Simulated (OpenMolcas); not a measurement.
**Nd³⁺ among point charges: CASSCF levels and susceptibility**

Aim: the splitting of the states of Nd³⁺ in the field of 6 point charges, its lowest levels with spin-orbit coupling and its magnetic susceptibility.

The numbers are computed with OpenMolcas 26.06 (state-averaged CASSCF, spin-orbit coupling by RASSI with atomic mean-field integrals), except any that are marked as measured or tabulated.

## (1) The atom as given

```
Species                           : Nd³⁺ (neodymium, Z = 60, 57 electrons)
Basis                             : ANO-RCC-VDZP [7s6p4d2f1g], 68 functions
Scalar Hamiltonian                : DKH2, point nucleus
Inactive shells                   : 1s 2s 2p 3s 3p 3d 4s 4p 4d 5s 5p
Active space                      : 3 electrons in 7 orbitals (4f)
Some configurations of this space : 4f3
Orbitals                          : optimised for the highest spin of each parity, averaged over all roots
```

The outer shells:

4f3
```
4f [↑ ][↑ ][↑ ][  ][  ][  ][  ]
```

The ion sits among 6 point charges of -0.5 e arranged as an octahedron (Oh), 2.63 Å from the ion.

Each step is its own input file, run in one work folder so that later steps find the files of earlier ones. Labels, J, g values, rates, χT and fits are worked out afterwards by a script from the matrices that RASSI stores. The input lists half of the charges; inversion (Group=XYZ) makes the rest.

## (2) GATEWAY and SEWARD: basis and integrals

a.inp

```
&GATEWAY
Coord
1

Nd 0.0 0.0 0.0
Basis=ANO-RCC-VDZP
Group=XYZ
NoMove
AngMom=0.0 0.0 0.0
AMFI
XField
3 Angstrom 0
2.630000 0.000000 0.000000 -0.500000
0.000000 2.630000 0.000000 -0.500000
0.000000 0.000000 2.630000 -0.500000
&SEWARD
```

Run with:

```console
OMP_NUM_THREADS=1 MOLCAS_MEM=2252 MOLCAS_PROJECT=a pymolcas a.inp > a.log
```

Standard output:

```text
Basis set label: ND.ANO-RCC...7S6P4D2F1G.

      Electronic valence basis set:
      ------------------
      Associated Effective Charge  60.000000 au
      Associated Actual Charge     60.000000 au
      Nuclear Model: Point charge

      Shell  nPrim  nBasis  Cartesian Spherical Contaminant
         s      25       7        X
         p      22       6        X
         d      15       4                 X
         f      11       2                 X
         g       4       1                 X
                  Relativistic Douglas-Kroll-Hess integrals:
                    - DKH order of Hamiltonian: 2
                    - DKH order of Properties : 0
                  Atomic mean-field integrals
```

## (3) Reference wave functions, quartets of odd parity, 35 roots

a.inp

```
&RASSCF
FileOrb=start.orb
Symmetry=2
Spin=4
nActEl=3 0 0
Inactive=15 12
Ras2=0 7
CIRoot=35 35 1
SDav=35
CIMx=300
Iter=120 100
PrWF=0.3
OrbListing=Nothing
MaxOrb=0
>>> COPY $Project.JobIph JOB001
```

Run with:

```console
OMP_NUM_THREADS=1 MOLCAS_MEM=2252 MOLCAS_PROJECT=a pymolcas a.inp > a.log
```

start.orb holds the contracted functions of the basis, ordered by shell, or the orbitals of the step before.

Standard output:

```text
Wave function specifications:
      -----------------------------

      Number of closed shell electrons          54
      Number of electrons in active shells       3
      Max number of holes in RAS1 space          0
      Max nr of electrons in RAS3 space          0
      Number of inactive orbitals               27
      Number of active orbitals                  7
      Number of secondary orbitals              34
      Spin quantum number                      1.5
      State symmetry                             2
Orbital specifications:
      -----------------------

      Symmetry species                           1   2
                                                ag  au
      Frozen orbitals                            0   0
      Inactive orbitals                         15  12
      Active orbitals                            0   7
      RAS1 orbitals                              0   0
      RAS2 orbitals                              0   7
      RAS3 orbitals                              0   0
      Secondary orbitals                        21  13
      Deleted orbitals                           0   0
      Number of basis functions                 36  32
      Number of CSFs                            35
      Number of root(s) required                35
      Iter CI   SX   CI       RASSCF       Energy    max ROT     max BLB   max BLB  Level Ln srch  Step   QN
          iter iter root      energy       change     param      element    value   shift minimum  type update
 Nr of preliminary CI iterations:   1
      Total energies have been shifted. Add                -9000.00 au
        1   1    7    0  -616.39001541    0.00E+00  -9.16E-02   10  23 2 -2.00E-01*  0.10   0.00    SX    NO
        2   1    7    0  -616.46635517   -7.63E-02*  5.00E-02   13  26 1  7.62E-02*  0.38   0.00    SX    NO
        3   1    6    0  -616.47774047   -1.14E-02* -1.59E-02   12  25 1 -2.68E-02*  0.28   0.00    SX    NO
        4   1    6    0  -616.47910681   -1.37E-03* -7.38E-03   10  23 1  1.09E-02*  0.32   0.00    SX    NO
        5   1    6    0  -616.47933855   -2.32E-04*  1.93E-03   12  25 1 -4.40E-03*  0.30   0.72    QN   YES
        6   1    5    0  -616.47938148   -4.29E-05* -1.28E-04   10  20 2  2.81E-04*  0.31   1.01    QN   YES
        7   1    4    0  -616.47938159   -1.15E-07* -7.71E-05   10  20 2  7.29E-05   0.31   1.18    QN   YES
        8   1    4    0  -616.47938160   -1.17E-08*  2.91E-05   12  22 2 -1.56E-05   0.31   0.79    QN   YES
        9   1    3    0  -616.47938161   -1.44E-09  -1.98E-06   12  16 2  4.54E-06   0.31   1.03    QN   YES
      Convergence after  9 iterations
       10   1    3    0  -616.47938161   -4.18E-11  -1.98E-06   12  16 2  2.04E-06   0.31   1.03    QN   YES
      Natural orbitals and occupation numbers for root  1
      sym 2:   0.836089   0.000000   0.163911   0.163911   0.163911   0.836089   0.836089
      Natural orbitals and occupation numbers for root  2
      sym 2:   0.335758   0.664227   0.638645   0.441557   0.048321   0.510181   0.361313
      Natural orbitals and occupation numbers for root  3
      sym 2:   0.639171   0.333131   0.664733   0.049233   0.359050   0.512712   0.441970
::    RASSCF root number  1 Total energy:  -9616.54615775
::    RASSCF root number  2 Total energy:  -9616.54615010
::    RASSCF root number  3 Total energy:  -9616.54615010
::    RASSCF root number  4 Total energy:  -9616.54615010
::    RASSCF root number  5 Total energy:  -9616.54614642
::    RASSCF root number  6 Total energy:  -9616.54614642
::    RASSCF root number  7 Total energy:  -9616.54594434
::    RASSCF root number  8 Total energy:  -9616.54594434
::    RASSCF root number  9 Total energy:  -9616.54594434
::    RASSCF root number 10 Total energy:  -9616.54592287
::    RASSCF root number 11 Total energy:  -9616.54592287
::    RASSCF root number 12 Total energy:  -9616.54592287
::    RASSCF root number 13 Total energy:  -9616.54589116
::    RASSCF root number 14 Total energy:  -9616.47949111
::    RASSCF root number 15 Total energy:  -9616.47949111
::    RASSCF root number 16 Total energy:  -9616.47949111
::    RASSCF root number 17 Total energy:  -9616.47938388
::    RASSCF root number 18 Total energy:  -9616.47933828
::    RASSCF root number 19 Total energy:  -9616.47933828
::    RASSCF root number 20 Total energy:  -9616.47933828
::    RASSCF root number 21 Total energy:  -9616.47919068
::    RASSCF root number 22 Total energy:  -9616.44161068
::    RASSCF root number 23 Total energy:  -9616.44161068
::    RASSCF root number 24 Total energy:  -9616.44161068
::    RASSCF root number 25 Total energy:  -9616.44127378
::    RASSCF root number 26 Total energy:  -9616.44127378
::    RASSCF root number 27 Total energy:  -9616.44112272
::    RASSCF root number 28 Total energy:  -9616.44112272
::    RASSCF root number 29 Total energy:  -9616.44112272
::    RASSCF root number 30 Total energy:  -9616.44091103
```

## (4) Reference wave functions, doublets of odd parity, 112 roots

a.inp

```
&RASSCF
FileOrb=start.orb
Symmetry=2
Spin=2
nActEl=3 0 0
Inactive=15 12
Ras2=0 7
CIRoot=112 112 1
SDav=112
CIMx=300
Iter=120 100
PrWF=0.3
OrbListing=Nothing
MaxOrb=0
CIOnly
>>> COPY $Project.JobIph JOB002
```

Standard output:

```text
Wave function specifications:
      -----------------------------

      Number of closed shell electrons          54
      Number of electrons in active shells       3
      Max number of holes in RAS1 space          0
      Max nr of electrons in RAS3 space          0
      Number of inactive orbitals               27
      Number of active orbitals                  7
      Number of secondary orbitals              34
      Spin quantum number                      0.5
      State symmetry                             2
Orbital specifications:
      -----------------------

      Symmetry species                           1   2
                                                ag  au
      Frozen orbitals                            0   0
      Inactive orbitals                         15  12
      Active orbitals                            0   7
      RAS1 orbitals                              0   0
      RAS2 orbitals                              0   7
      RAS3 orbitals                              0   0
      Secondary orbitals                        21  13
      Deleted orbitals                           0   0
      Number of basis functions                 36  32
      Number of CSFs                           112
      Number of root(s) required               112
      Iter CI   SX   CI       RASSCF       Energy    max ROT     max BLB   max BLB  Level Ln srch  Step   QN
          iter iter root      energy       change     param      element    value   shift minimum  type update
 Nr of preliminary CI iterations:   1
        1   1    0    0 -9616.37857744    0.00E+00   0.00E+00   16  29 2 -8.07E-03*  0.00   0.00    SX    NO
      Natural orbitals and occupation numbers for root  1
      sym 2:   0.405355   0.476646   0.442702   0.403361   0.419100   0.436239   0.416596
      Natural orbitals and occupation numbers for root  2
      sym 2:   0.411876   0.477740   0.410482   0.406172   0.437754   0.414245   0.441730
      Natural orbitals and occupation numbers for root  3
      sym 2:   0.433544   0.475755   0.400432   0.445333   0.419442   0.418251   0.407243
::    RASSCF root number  1 Total energy:  -9616.48048629
::    RASSCF root number  2 Total energy:  -9616.48048629
::    RASSCF root number  3 Total energy:  -9616.48048629
::    RASSCF root number  4 Total energy:  -9616.48044540
::    RASSCF root number  5 Total energy:  -9616.48044540
::    RASSCF root number  6 Total energy:  -9616.48044540
::    RASSCF root number  7 Total energy:  -9616.48032748
::    RASSCF root number  8 Total energy:  -9616.48032748
::    RASSCF root number  9 Total energy:  -9616.48030740
::    RASSCF root number 10 Total energy:  -9616.48030740
::    RASSCF root number 11 Total energy:  -9616.48030740
::    RASSCF root number 12 Total energy:  -9616.45868256
::    RASSCF root number 13 Total energy:  -9616.45867626
::    RASSCF root number 14 Total energy:  -9616.45867626
::    RASSCF root number 15 Total energy:  -9616.45867626
::    RASSCF root number 16 Total energy:  -9616.45867304
::    RASSCF root number 17 Total energy:  -9616.45867304
::    RASSCF root number 18 Total energy:  -9616.45865289
::    RASSCF root number 19 Total energy:  -9616.45865289
::    RASSCF root number 20 Total energy:  -9616.45865289
::    RASSCF root number 21 Total energy:  -9616.44721817
::    RASSCF root number 22 Total energy:  -9616.44721817
::    RASSCF root number 23 Total energy:  -9616.44721817
::    RASSCF root number 24 Total energy:  -9616.44718877
::    RASSCF root number 25 Total energy:  -9616.44718877
::    RASSCF root number 26 Total energy:  -9616.44718877
::    RASSCF root number 27 Total energy:  -9616.44702250
::    RASSCF root number 28 Total energy:  -9616.44694288
::    RASSCF root number 29 Total energy:  -9616.44694288
::    RASSCF root number 30 Total energy:  -9616.44694288
```

CIOnly: the orbitals of an earlier block are kept, and only the CI is solved.

(Part 1 of 2 ends here.)

Timing: the OpenMolcas run behind this took 45 s on one thread of AMD EPYC 7R13 (Zen 3). The host was shared with other jobs, which can slow a run.
